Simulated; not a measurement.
**NaGe+ (triplet): PBE, BLYP, r2SCAN, B97M-V, PBE0, B3LYP over vertical spin and charge gaps, def2-QZVPP**

Aim: run NaGe+ (triplet) with these functionals over vertical spin and charge gaps, and hold them against the top wave-function level at the same points.

Method: def2-QZVPP, all electrons in the functionals; program: unnamed code, Gaussian basis.

The runs, in order: PBE, BLYP, r2SCAN, B97M-V, PBE0, B3LYP, at charge 1, triplet; charge 0, doublet; charge 0, quartet; charge 1, singlet; charge 1, quintet.

10 further runs of the same task are left out: 10 set aside as unsound or not needed.

**1. The geometry**

The geometry is a PBE0/def2-TZVP stationary point (not a proven minimum). No spin-orbit coupling is included. The filled d shell of Ge may be among the frozen orbitals whatever the setting's name suggests; the logs give the count.

2 atoms, charge 1, spin multiplicity 3.

Atoms are counted from 1 here; the program's logs count them from 0.

No contacts short enough for the rule that draws bonds.

No dispersion term is added; B97M-V holds VV10 nonlocal correlation. B3LYP takes the VWN-RPA correlation.

The geometry shown and the zero of energy belong to the point charge 1, triplet. The yardstick, RCCSD(T), and other wave-function levels (R restricted, U unrestricted, valence and pair active spaces) come from earlier runs.

**2. PBE, charge 1, triplet**

in.yaml

```yaml
crystal:
  periodic: [false, false, false]
  atoms:
    - {symbol: Ge, position_ang: [0.000000, 0.000000, 0.000000]}
    - {symbol: Na, position_ang: [0.000000, 0.000000, 3.211600]}
basis:
  gaussian: {orbitals: "def2-QZVPP.json"}
total_charge: 1
magnetization: {spin_polarized: true, initial_magnetization: 2}
hamiltonian: {xc: {name: PBE}}
output: {orbitals: {seedname: orbitals}}
```

Started as:

```sh
> dft run in.yaml --threads 1 --pin off --events-out ev --progress --plain --max-ram 2393MiB
```

What it wrote (excerpt; [...] marks lines left out):

```text
Functional definition: PBE
  name "PBE"
  cite "Perdew, Burke & Ernzerhof, Phys. Rev. Lett. 77, 3865 (1996) doi:10.1103/PhysRevLett.77.3865"
  parent pbe
[...]
844 factors; their error is unknown
[...]
mean field -60916.61935216 eV, -2238.6444704242 hartree, gradient 4.6e-6 eV, S^2 2.002029; 6 other end points of the search recorded, 0 dependent functions left out
reference -60916.61940075 eV, -2238.6444722099 hartree; 22, 20 occupied and 125, 127 virtual orbitals, 844 factors
Total energy: -60916.61940075 eV, -2238.6444722099 hartree
```

Wall time 13 s (1 thread of Arm Neoverse V2, shared host); peak memory 0.27 GiB.

From the report: ⟨S²⟩ of the determinant 2.002 (pure triplet: 2.00).

**3. PBE, charge 0, doublet**

in.yaml, as its differences from that of step 2:

```diff
@@ -7,4 +7,3 @@
   gaussian: {orbitals: "def2-QZVPP.json"}
-total_charge: 1
-magnetization: {spin_polarized: true, initial_magnetization: 2}
+magnetization: {spin_polarized: true, initial_magnetization: 1}
 hamiltonian: {xc: {name: PBE}}
```

The command is unchanged.

What it wrote (excerpt; [...] marks lines left out):

```text
Functional definition: PBE
  name "PBE"
  cite "Perdew, Burke & Ernzerhof, Phys. Rev. Lett. 77, 3865 (1996) doi:10.1103/PhysRevLett.77.3865"
  parent pbe
[...]
844 factors; their error is unknown
[...]
mean field -60922.42032435 eV, -2238.8576522202 hartree, gradient 2.1e-5 eV, S^2 1.379366; 18 other end points of the search recorded, 0 dependent functions left out
reference -60922.42037221 eV, -2238.8576539792 hartree; 22, 21 occupied and 125, 126 virtual orbitals, 844 factors
Total energy: -60922.42037221 eV, -2238.8576539792 hartree
```

Wall time 44 s (1 thread of Arm Neoverse V2, shared host); peak memory 0.31 GiB.

From the report: ⟨S²⟩ of the determinant 1.379 (pure doublet: 0.75). The determinant is far from a pure spin state, so its energy mixes those of several spin states (harmless only where they are near-degenerate, as at dissociation).

From charge 1, triplet: -559.7 kJ/mol.

**4. PBE, charge 0, quartet**

in.yaml, as its differences from that of step 3:

```diff
@@ -7,3 +7,3 @@
   gaussian: {orbitals: "def2-QZVPP.json"}
-magnetization: {spin_polarized: true, initial_magnetization: 1}
+magnetization: {spin_polarized: true, initial_magnetization: 3}
 hamiltonian: {xc: {name: PBE}}
```

The command is unchanged.

What it wrote (excerpt; [...] marks lines left out):

```text
Functional definition: PBE
  name "PBE"
  cite "Perdew, Burke & Ernzerhof, Phys. Rev. Lett. 77, 3865 (1996) doi:10.1103/PhysRevLett.77.3865"
  parent pbe
[...]
844 factors; their error is unknown
[...]
mean field -60922.54951183 eV, -2238.8623997725 hartree, gradient 1.6e-5 eV, S^2 3.750752; 4 other end points of the search recorded, 0 dependent functions left out
reference -60922.54957060 eV, -2238.8624019321 hartree; 23, 20 occupied and 124, 127 virtual orbitals, 844 factors
Total energy: -60922.54957060 eV, -2238.8624019321 hartree
```

Run time: 10 s. Hardware: 1 thread of Arm Neoverse V2, shared host; peak memory 0.26 GiB.

From the report: ⟨S²⟩ of the determinant 3.751 (pure quartet: 3.75).

From charge 1, triplet: -572.2 kJ/mol.

**5. PBE, charge 1, singlet**

in.yaml, as its differences from that of step 4:

```diff
@@ -7,3 +7,4 @@
   gaussian: {orbitals: "def2-QZVPP.json"}
-magnetization: {spin_polarized: true, initial_magnetization: 3}
+total_charge: 1
+magnetization: {spin_polarized: true, initial_magnetization: 0}
 hamiltonian: {xc: {name: PBE}}
```

Launched as before.

What it wrote (excerpt; [...] marks lines left out):

```text
Functional definition: PBE
  name "PBE"
  cite "Perdew, Burke & Ernzerhof, Phys. Rev. Lett. 77, 3865 (1996) doi:10.1103/PhysRevLett.77.3865"
  parent pbe
[...]
844 factors; their error is unknown
[...]
mean field -60916.48707456 eV, -2238.6396093122 hartree, gradient 6.6e-6 eV, S^2 0.846114; 16 other end points of the search recorded, 0 dependent functions left out
reference -60916.48711969 eV, -2238.6396109707 hartree; 21, 21 occupied and 126, 126 virtual orbitals, 844 factors
Total energy: -60916.48711969 eV, -2238.6396109707 hartree
```

It took 37 s on 1 thread of Arm Neoverse V2, shared host; peak memory 0.3 GiB.

From the report: ⟨S²⟩ of the determinant 0.846 (pure singlet: 0.00). The determinant is far from a pure spin state, so its energy mixes those of several spin states (harmless only where they are near-degenerate, as at dissociation).

From charge 1, triplet: +12.8 kJ/mol.

**6. PBE, charge 1, quintet**

in.yaml, as its differences from that of step 5:

```diff
@@ -8,3 +8,3 @@
 total_charge: 1
-magnetization: {spin_polarized: true, initial_magnetization: 0}
+magnetization: {spin_polarized: true, initial_magnetization: 4}
 hamiltonian: {xc: {name: PBE}}
```

The command is unchanged.

What it wrote (excerpt; [...] marks lines left out):

```text
Functional definition: PBE
  name "PBE"
  cite "Perdew, Burke & Ernzerhof, Phys. Rev. Lett. 77, 3865 (1996) doi:10.1103/PhysRevLett.77.3865"
  parent pbe
[...]
844 factors; their error is unknown
[...]
mean field -60911.02853260 eV, -2238.4390115951 hartree, gradient 3.9e-5 eV, S^2 6.001225; 0 other end points of the search recorded, 0 dependent functions left out
reference -60911.02857744 eV, -2238.4390132428 hartree; 23, 19 occupied and 124, 128 virtual orbitals, 844 factors
Total energy: -60911.02857744 eV, -2238.4390132428 hartree
```

Wall time 4.4 s (1 thread of Arm Neoverse V2, shared host).

From the report: ⟨S²⟩ of the determinant 6.001 (pure quintet: 6.00).

From charge 1, triplet: +539.4 kJ/mol.

**7. BLYP, charge 1, triplet**

in.yaml, as its differences from that of step 6:

```diff
@@ -8,4 +8,3 @@
 total_charge: 1
-magnetization: {spin_polarized: true, initial_magnetization: 4}
-hamiltonian: {xc: {name: PBE}}
-output: {orbitals: {seedname: orbitals}}
+magnetization: {spin_polarized: true, initial_magnetization: 2}
+hamiltonian: {xc: {name: BLYP}}
```

The command is unchanged.

What it wrote (excerpt; [...] marks lines left out):

```text
Functional definition: BLYP
  name "BLYP"
  cite "Becke, Phys. Rev. A 38, 3098 (1988) doi:10.1103/PhysRevA.38.3098"
  cite "Lee, Yang & Parr, Phys. Rev. B 37, 785 (1988) doi:10.1103/PhysRevB.37.785"
[...]
844 factors; their error is unknown
[...]
mean field -60930.20063450 eV, -2239.1435733446 hartree, gradient 2.3e-5 eV, S^2 2.001438; 6 other end points of the search recorded, 0 dependent functions left out
reference -60930.20093053 eV, -2239.1435842235 hartree; 22, 20 occupied and 125, 127 virtual orbitals, 844 factors
Total energy: -60930.20093053 eV, -2239.1435842235 hartree
```

Run time: 16 s. Hardware: 1 thread of Arm Neoverse V2, shared host; peak memory 0.28 GiB.

From the report: ⟨S²⟩ of the determinant 2.001 (pure triplet: 2.00).

**8. BLYP, charge 0, doublet**

in.yaml, as its differences from that of step 7:

```diff
@@ -7,4 +7,3 @@
   gaussian: {orbitals: "def2-QZVPP.json"}
-total_charge: 1
-magnetization: {spin_polarized: true, initial_magnetization: 2}
+magnetization: {spin_polarized: true, initial_magnetization: 1}
 hamiltonian: {xc: {name: BLYP}}
```

Launched as before.

What it wrote (excerpt; [...] marks lines left out):

```text
Functional definition: BLYP
  name "BLYP"
  cite "Becke, Phys. Rev. A 38, 3098 (1988) doi:10.1103/PhysRevA.38.3098"
  cite "Lee, Yang & Parr, Phys. Rev. B 37, 785 (1988) doi:10.1103/PhysRevB.37.785"
[...]
844 factors; their error is unknown
[...]
mean field -60935.98826275 eV, -2239.3562647599 hartree, gradient 2.5e-5 eV, S^2 1.294565; 17 other end points of the search recorded, 0 dependent functions left out
reference -60935.98852779 eV, -2239.3562744996 hartree; 22, 21 occupied and 125, 126 virtual orbitals, 844 factors
Total energy: -60935.98852779 eV, -2239.3562744996 hartree
```

It took 46 s on 1 thread of Arm Neoverse V2, shared host; peak memory 0.31 GiB.

From the report: ⟨S²⟩ of the determinant 1.295 (pure doublet: 0.75). The determinant is far from a pure spin state, so its energy mixes those of several spin states (harmless only where they are near-degenerate, as at dissociation).

From charge 1, triplet: -558.4 kJ/mol.

**9. BLYP, charge 0, quartet**

in.yaml, as its differences from that of step 8:

```diff
@@ -7,3 +7,3 @@
   gaussian: {orbitals: "def2-QZVPP.json"}
-magnetization: {spin_polarized: true, initial_magnetization: 1}
+magnetization: {spin_polarized: true, initial_magnetization: 3}
 hamiltonian: {xc: {name: BLYP}}
```

Launched as before.

What it wrote (excerpt; [...] marks lines left out):

```text
Functional definition: BLYP
  name "BLYP"
  cite "Becke, Phys. Rev. A 38, 3098 (1988) doi:10.1103/PhysRevA.38.3098"
  cite "Lee, Yang & Parr, Phys. Rev. B 37, 785 (1988) doi:10.1103/PhysRevB.37.785"
[...]
844 factors; their error is unknown
[...]
mean field -60935.93132917 eV, -2239.3541724894 hartree, gradient 2.5e-5 eV, S^2 3.750468; 4 other end points of the search recorded, 0 dependent functions left out
reference -60935.93160179 eV, -2239.3541825080 hartree; 23, 20 occupied and 124, 127 virtual orbitals, 844 factors
Total energy: -60935.93160179 eV, -2239.3541825080 hartree
```

It took 12 s on 1 thread of Arm Neoverse V2, shared host; peak memory 0.29 GiB.

From the report: ⟨S²⟩ of the determinant 3.750 (pure quartet: 3.75).

From charge 1, triplet: -552.9 kJ/mol.

**10. BLYP, charge 1, singlet**

in.yaml, as its differences from that of step 9:

```diff
@@ -7,3 +7,4 @@
   gaussian: {orbitals: "def2-QZVPP.json"}
-magnetization: {spin_polarized: true, initial_magnetization: 3}
+total_charge: 1
+magnetization: {spin_polarized: true, initial_magnetization: 0}
 hamiltonian: {xc: {name: BLYP}}
```

The command is unchanged.

What it wrote (excerpt; [...] marks lines left out):

```text
Functional definition: BLYP
  name "BLYP"
  cite "Becke, Phys. Rev. A 38, 3098 (1988) doi:10.1103/PhysRevA.38.3098"
  cite "Lee, Yang & Parr, Phys. Rev. B 37, 785 (1988) doi:10.1103/PhysRevB.37.785"
[...]
844 factors; their error is unknown
[...]
mean field -60930.16868981 eV, -2239.1423993988 hartree, gradient 3.6e-6 eV, S^2 0.813767; 16 other end points of the search recorded, 0 dependent functions left out
reference -60930.16899038 eV, -2239.1424104446 hartree; 21, 21 occupied and 126, 126 virtual orbitals, 844 factors
Total energy: -60930.16899038 eV, -2239.1424104446 hartree
```

Wall time 44 s (1 thread of Arm Neoverse V2, shared host); peak memory 0.31 GiB.

From the report: ⟨S²⟩ of the determinant 0.814 (pure singlet: 0.00). The determinant is far from a pure spin state, so its energy mixes those of several spin states (harmless only where they are near-degenerate, as at dissociation).

From charge 1, triplet: +3.1 kJ/mol.

**11. BLYP, charge 1, quintet**

in.yaml, as its differences from that of step 10:

```diff
@@ -8,3 +8,3 @@
 total_charge: 1
-magnetization: {spin_polarized: true, initial_magnetization: 0}
+magnetization: {spin_polarized: true, initial_magnetization: 4}
 hamiltonian: {xc: {name: BLYP}}
```

Launched as before.

What it wrote (excerpt; [...] marks lines left out):

```text
Functional definition: BLYP
  name "BLYP"
  cite "Becke, Phys. Rev. A 38, 3098 (1988) doi:10.1103/PhysRevA.38.3098"
  cite "Lee, Yang & Parr, Phys. Rev. B 37, 785 (1988) doi:10.1103/PhysRevB.37.785"
[...]
844 factors; their error is unknown
[...]
mean field -60924.10706005 eV, -2238.9196386139 hartree, gradient 5.4e-5 eV, S^2 6.000802; 0 other end points of the search recorded, 0 dependent functions left out
reference -60924.10737356 eV, -2238.9196501350 hartree; 23, 19 occupied and 124, 128 virtual orbitals, 844 factors
Total energy: -60924.10737356 eV, -2238.9196501350 hartree
```

Wall time 4.7 s (1 thread of Arm Neoverse V2, shared host).

From the report: ⟨S²⟩ of the determinant 6.001 (pure quintet: 6.00).

From charge 1, triplet: +587.9 kJ/mol.

**12. r2SCAN, charge 1, triplet**

in.yaml, as its differences from that of step 11:

```diff
@@ -8,3 +8,3 @@
 total_charge: 1
-magnetization: {spin_polarized: true, initial_magnetization: 4}
-hamiltonian: {xc: {name: BLYP}}
+magnetization: {spin_polarized: true, initial_magnetization: 2}
+hamiltonian: {xc: {name: r2SCAN}}
```

Same command.

What it wrote (excerpt; [...] marks lines left out):

```text
Functional definition: r2SCAN
  name "r2SCAN"
  cite "Furness, Kaplan, Ning, Perdew & Sun, J. Phys. Chem. Lett. 11, 8208 (2020) doi:10.1021/acs.jpclett.0c02405"
  cite "Furness, Kaplan, Ning, Perdew & Sun, J. Phys. Chem. Lett. 11, 9248 (2020) doi:10.1021/acs.jpclett.0c03077"
  parent r2scan
[...]
844 factors; their error is unknown
[...]
mean field -60927.15431408 eV, -2239.0316231341 hartree, gradient 1.9e-5 eV, S^2 2.005445; 6 other end points of the search recorded, 0 dependent functions left out
reference -60927.15433113 eV, -2239.0316237606 hartree; 22, 20 occupied and 125, 127 virtual orbitals, 844 factors
Total energy: -60927.15433113 eV, -2239.0316237606 hartree
```

It took 28 s on 1 thread of Arm Neoverse V2, shared host; peak memory 0.31 GiB.

From the report: ⟨S²⟩ of the determinant 2.005 (pure triplet: 2.00).

**13. r2SCAN, charge 0, doublet**

in.yaml, as its differences from that of step 12:

```diff
@@ -7,4 +7,3 @@
   gaussian: {orbitals: "def2-QZVPP.json"}
-total_charge: 1
-magnetization: {spin_polarized: true, initial_magnetization: 2}
+magnetization: {spin_polarized: true, initial_magnetization: 1}
 hamiltonian: {xc: {name: r2SCAN}}
```

The command is unchanged.

What it wrote (excerpt; [...] marks lines left out):

```text
Functional definition: r2SCAN
  name "r2SCAN"
  cite "Furness, Kaplan, Ning, Perdew & Sun, J. Phys. Chem. Lett. 11, 8208 (2020) doi:10.1021/acs.jpclett.0c02405"
  cite "Furness, Kaplan, Ning, Perdew & Sun, J. Phys. Chem. Lett. 11, 9248 (2020) doi:10.1021/acs.jpclett.0c03077"
  parent r2scan
[...]
844 factors; their error is unknown
[...]
mean field -60932.89281566 eV, -2239.2425091774 hartree, gradient 7.0e-6 eV, S^2 1.572581; 16 other end points of the search recorded, 0 dependent functions left out
reference -60932.89284931 eV, -2239.2425104140 hartree; 22, 21 occupied and 125, 126 virtual orbitals, 844 factors
Total energy: -60932.89284931 eV, -2239.2425104140 hartree
```

Run time: 2.1 min. Hardware: 1 thread of Arm Neoverse V2, shared host; peak memory 0.37 GiB.

From the report: ⟨S²⟩ of the determinant 1.573 (pure doublet: 0.75). The determinant is far from a pure spin state, so its energy mixes those of several spin states (harmless only where they are near-degenerate, as at dissociation).

From charge 1, triplet: -553.7 kJ/mol.

[end of part 1 of 3]
